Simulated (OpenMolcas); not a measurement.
# Ir⁵⁺ among point charges: CASSCF and CASPT2 levels and susceptibility, part 2 of 2

How does a field of 8 point charges split the states of Ir⁵⁺, and what χT follows?

OpenMolcas 26.06; ANO-RCC-VTZP, DKH2, active space 4 electrons in 5 orbitals (5d), orbitals: per spin and parity. Surroundings: 8 point charges of -1.2 e arranged as a cube (Oh), 2.1 Å from the ion.

## (7) CASPT2: IPEA 0.25, imaginary shift 0.1 (closed shells correlated: 5s 5p)

Input file a.inp:

```
>>> COPY JOB001 $Project.JobIph
&CASPT2
Multistate=5 1 2 3 4 5
NoMult
Frozen=14 16
IPEA=0.25
Imaginary=0.1
MaxIter=60
WThr=0.0 0.3 0.05
PrWF=0.5
NoMix
>>> COPY JOB002 $Project.JobIph
&CASPT2
Multistate=45 1 2 3 4 5 6 7 8 9 10 11 12 13 14 15 16 17 18 19 20 21 22
23 24 25 26 27 28 29 30 31 32 33 34 35 36 37 38 39 40 41 42 43 44 45
NoMult
Frozen=14 16
IPEA=0.25
Imaginary=0.1
MaxIter=60
WThr=0.0 0.3 0.05
PrWF=0.5
NoMix
>>> COPY JOB003 $Project.JobIph
&CASPT2
Multistate=50 1 2 3 4 5 6 7 8 9 10 11 12 13 14 15 16 17 18 19 20 21 22
23 24 25 26 27 28 29 30 31 32 33 34 35 36 37 38 39 40 41 42 43 44 45 46
47 48 49 50
NoMult
Frozen=14 16
IPEA=0.25
Imaginary=0.1
MaxIter=60
WThr=0.0 0.3 0.05
PrWF=0.5
NoMix
```

The log of the run:

```text
Orbital specifications:
      -----------------------

      Symmetry species                           1   2
                                                ag  au
      Frozen orbitals                           14  16
      Inactive orbitals                          1   3
      Active orbitals                            5   0
      Secondary orbitals                        22  23
      Deleted orbitals                           0   0
      Number of basis functions                 42  42
Type of calculation                        SS-CASPT2
      Fock operator                              state-specific
      IPEA shift                                 0.25
      Real shift                                 0.00
      Imaginary shift                            0.10
      The input orbitals will be transformed to quasi-canonical
Reference energy:      -17817.2743577705
      E2 (Non-variational):      -0.2614964115
      Shift correction:          -0.0000690127
      E2 (Variational):          -0.2615654242
      Total energy:          -17817.5359231947
      Residual norm:              0.0000000500
      Reference weight:           0.96175
      Contributions to the CASPT2 correlation energy
      Active & Virtual Only:         -0.0321336520
      One Inactive Excited:          -0.1324698759
      Two Inactive Excited:          -0.0968928836
Reference energy:      -17817.2743577705
      E2 (Non-variational):      -0.2614918770
      Shift correction:          -0.0000689982
      E2 (Variational):          -0.2615608752
      Total energy:          -17817.5359186457
      Residual norm:              0.0000000495
      Reference weight:           0.96176
      Contributions to the CASPT2 correlation energy
      Active & Virtual Only:         -0.0321282801
      One Inactive Excited:          -0.1324665339
      Two Inactive Excited:          -0.0968970631
::    CASPT2 Root  1     Total energy: -17817.53592319
::    CASPT2 Root  2     Total energy: -17817.53591865
::    CASPT2 Root  3     Total energy: -17817.53591214
::    CASPT2 Root  4     Total energy: -17817.51899833
::    CASPT2 Root  5     Total energy: -17817.51897491
Orbital specifications:
      -----------------------

      Symmetry species                           1   2
                                                ag  au
      Frozen orbitals                           14  16
      Inactive orbitals                          1   3
      Active orbitals                            5   0
      Secondary orbitals                        22  23
      Deleted orbitals                           0   0
      Number of basis functions                 42  42
Type of calculation                        SS-CASPT2
      Fock operator                              state-specific
      IPEA shift                                 0.25
      Real shift                                 0.00
      Imaginary shift                            0.10
      The input orbitals will be transformed to quasi-canonical
Reference energy:      -17817.1945476849
      E2 (Non-variational):      -0.2682997090
      Shift correction:          -0.0000804911
      E2 (Variational):          -0.2683802000
      Total energy:          -17817.4629278849
      Residual norm:              0.0000005460
      Reference weight:           0.95980
      Contributions to the CASPT2 correlation energy
      Active & Virtual Only:         -0.0389315870
      One Inactive Excited:          -0.1327313022
      Two Inactive Excited:          -0.0966368198
Reference energy:      -17817.1945476849
      E2 (Non-variational):      -0.2685791658
      Shift correction:          -0.0000814726
      E2 (Variational):          -0.2686606384
      Total energy:          -17817.4632083233
      Residual norm:              0.0000005758
      Reference weight:           0.95967
      Contributions to the CASPT2 correlation energy
      Active & Virtual Only:         -0.0390664884
      One Inactive Excited:          -0.1328403477
      Two Inactive Excited:          -0.0966723297
::    CASPT2 Root  1     Total energy: -17817.46292788
::    CASPT2 Root  2     Total energy: -17817.46320832
::    CASPT2 Root  3     Total energy: -17817.46347772
::    CASPT2 Root  4     Total energy: -17817.45703727
::    CASPT2 Root  5     Total energy: -17817.45710299
::    CASPT2 Root  6     Total energy: -17817.45756427
::    CASPT2 Root  7     Total energy: -17817.45204997
::    CASPT2 Root  8     Total energy: -17817.45280165
::    CASPT2 Root  9     Total energy: -17817.45289056
::    CASPT2 Root 10     Total energy: -17817.44528572
::    CASPT2 Root 11     Total energy: -17817.44496341
::    CASPT2 Root 12     Total energy: -17817.44428393
::    CASPT2 Root 13     Total energy: -17817.44427157
::    CASPT2 Root 14     Total energy: -17817.44422792
::    CASPT2 Root 15     Total energy: -17817.44561622
::    CASPT2 Root 16     Total energy: -17817.44587218
::    CASPT2 Root 17     Total energy: -17817.44559019
::    CASPT2 Root 18     Total energy: -17817.43284565
::    CASPT2 Root 19     Total energy: -17817.43280296
::    CASPT2 Root 20     Total energy: -17817.43286874
::    CASPT2 Root 21     Total energy: -17817.43468573
::    CASPT2 Root 22     Total energy: -17817.43508135
::    CASPT2 Root 23     Total energy: -17817.43510425
::    CASPT2 Root 24     Total energy: -17817.43502879
::    CASPT2 Root 25     Total energy: -17817.42964572
::    CASPT2 Root 26     Total energy: -17817.42968630
::    CASPT2 Root 27     Total energy: -17817.42337778
::    CASPT2 Root 28     Total energy: -17817.41725400
::    CASPT2 Root 29     Total energy: -17817.41723456
::    CASPT2 Root 30     Total energy: -17817.41710485
Orbital specifications:
      -----------------------

      Symmetry species                           1   2
                                                ag  au
      Frozen orbitals                           14  16
      Inactive orbitals                          1   3
      Active orbitals                            5   0
      Secondary orbitals                        22  23
      Deleted orbitals                           0   0
      Number of basis functions                 42  42
Type of calculation                        SS-CASPT2
      Fock operator                              state-specific
      IPEA shift                                 0.25
      Real shift                                 0.00
      Imaginary shift                            0.10
      The input orbitals will be transformed to quasi-canonical
Reference energy:      -17817.1641678021
      E2 (Non-variational):      -0.2678435929
      Shift correction:          -0.0000706933
      E2 (Variational):          -0.2679142862
      Total energy:          -17817.4320820883
      Residual norm:              0.0000001866
      Reference weight:           0.96096
      Contributions to the CASPT2 correlation energy
      Active & Virtual Only:         -0.0391472037
      One Inactive Excited:          -0.1323323055
      Two Inactive Excited:          -0.0963640837
Reference energy:      -17817.1531970023
      E2 (Non-variational):      -0.2712950064
      Shift correction:          -0.0000752178
      E2 (Variational):          -0.2713702242
      Total energy:          -17817.4245672264
      Residual norm:              0.0000003430
      Reference weight:           0.95967
      Contributions to the CASPT2 correlation energy
      Active & Virtual Only:         -0.0391093520
      One Inactive Excited:          -0.1373529694
      Two Inactive Excited:          -0.0948326850
::    CASPT2 Root  1     Total energy: -17817.43208209
::    CASPT2 Root  2     Total energy: -17817.42456723
::    CASPT2 Root  3     Total energy: -17817.42568360
::    CASPT2 Root  4     Total energy: -17817.42508384
::    CASPT2 Root  5     Total energy: -17817.41654811
::    CASPT2 Root  6     Total energy: -17817.41664609
::    CASPT2 Root  7     Total energy: -17817.41655358
::    CASPT2 Root  8     Total energy: -17817.40887702
::    CASPT2 Root  9     Total energy: -17817.40921845
::    CASPT2 Root 10     Total energy: -17817.40762764
::    CASPT2 Root 11     Total energy: -17817.40422204
::    CASPT2 Root 12     Total energy: -17817.40489338
::    CASPT2 Root 13     Total energy: -17817.40489972
::    CASPT2 Root 14     Total energy: -17817.40424092
::    CASPT2 Root 15     Total energy: -17817.40398731
::    CASPT2 Root 16     Total energy: -17817.40403694
::    CASPT2 Root 17     Total energy: -17817.40407979
::    CASPT2 Root 18     Total energy: -17817.39517503
::    CASPT2 Root 19     Total energy: -17817.39513508
::    CASPT2 Root 20     Total energy: -17817.39104989
::    CASPT2 Root 21     Total energy: -17817.39082770
::    CASPT2 Root 22     Total energy: -17817.39071929
::    CASPT2 Root 23     Total energy: -17817.39131717
::    CASPT2 Root 24     Total energy: -17817.39108465
::    CASPT2 Root 25     Total energy: -17817.39109482
::    CASPT2 Root 26     Total energy: -17817.38044037
::    CASPT2 Root 27     Total energy: -17817.37223662
::    CASPT2 Root 28     Total energy: -17817.37263415
::    CASPT2 Root 29     Total energy: -17817.36482157
::    CASPT2 Root 30     Total energy: -17817.35953339
```

Time for this run: 13 s (1 thread of Intel Xeon 6975P-C (Granite Rapids), shared host).

SS-CASPT2: lowest energy less the reference's lowest, -0.2616 hartree; reference weights 0.948 to 0.962.

States without spin-orbit coupling:

```tsv
state	degeneracy	E (cm-1)	free-ion L (%)
5T2	3	0	D (100)
5E	2	3716	D (100)
3T1	3	15959	H (70)
3T2	3	17269	H (84)
3T1	3	18290	H (68)
3T1	3	19802	P (63)
3E	2	19927	H (91)
3T2	3	20116	G (69)
3T2	3	22133	F (67)
3A2	1	22218	F (100)
3T1	3	22623	F (38)
1A1	1	22789	I (53)
3E	2	23320	G (90)
1T1	3	24319	I (71)
3A1	1	24700	G (100)
3T1	3	26056	G (54)
1T2	3	26191	I (97)
3T2	3	27073	D (95)
1E	2	27845	G (60)
1A1	1	28156	I (45)
1T2	3	28804	I (81)
1A2	1	28904	I (99)
1T1	3	28945	G (70)
3E	2	29052	D (97)
```

With spin-orbit coupling:

```tsv
E (cm-1)	Degeneracy	Label	2S+1
0	1	A1	5
5810	3	T1	5
10080	3	T2	5
11210	2	E	5
13490	3	T1	5
14450	3	T2	5
16150	1	A2	5
16780	2	E	5
16930	3	T2	5
16960	1	A1	5
17010	3	T1	5
21790	1	A1	3
24550	2	E	3
24570	3	T1	3
25250	3	T2	3
26080	1	A1	3
27170	1	A2	3
28560	3	T2	3
29010	3	T1	3
29760	3	T2	3
29960	2	E	3
30000	3	T1	3
31350	3	T2	3
31600	3	T1	3
```

Powder χT (cm³ K/mol): 0.00 at 2 K, 0.00 at 5 K, 0.00 at 10 K, 0.00 at 20 K, 0.01 at 50 K, 0.01 at 100 K, 0.02 at 150 K, 0.03 at 200 K, 0.04 at 250 K, 0.04 at 300 K.

## (8) The methods side by side

A. CASSCF
B. SS-CASPT2, IPEA 0.25, imaginary shift 0.1 (closed shells correlated: 5s 5p)

```tsv
method	ground state	first state of that spin (cm-1)	first gap with spin-orbit (cm-1)	χT at 300 K
A	5T2	5E 3513	5214.9	0.05
B	5T2	5E 3716	5814.3	0.04
```

## (9) Summary of results

This closing draws on all 2 parts.

| quantity | value |
| --- | --- |
| method | SS-CASPT2, IPEA 0.25, imaginary shift 0.1 (closed shells correlated: 5s 5p) |
| spin-free ground state | 5T2, 3-fold in its orbital part |
| first state of the same spin within the active space | 5E at 3720 cm⁻¹ |
| lowest level | 1-fold A1 |
| next level | 5814.3 cm⁻¹ |
| χT at 300 K | 0.04 cm³ K/mol |
| effective moment at 300 K | 0.58 μB |

Cost by method:

```tsv
method	time of its own steps	time with the reference
A. CASSCF	18 s	18 s
B. SS-CASPT2, IPEA 0.25, imaginary shift 0.1, +5s 5p	13 s	31 s
```

Times are of one thread on a shared host.

What this shows: The spin-free ground state (5T2) comes to 100 % from free-ion D terms and keeps the highest spin of the shell. χT at 300 K is 0.04, against 3.01 cm³ K/mol for the spin alone, so spin-orbit coupling lowers it. An active space of the d shell alone favours high spin; real ions in strong fields can be low spin. CASPT2 does not keep the components of a term degenerate, and the means are used. The field of point charges can differ much from that of real complexes. With metal d orbitals alone active, the gaps between spin states are rough; where two lie within a few thousand cm-1, their order is open. Point charges carry no covalency, so the field is a model and not that of real ligands.
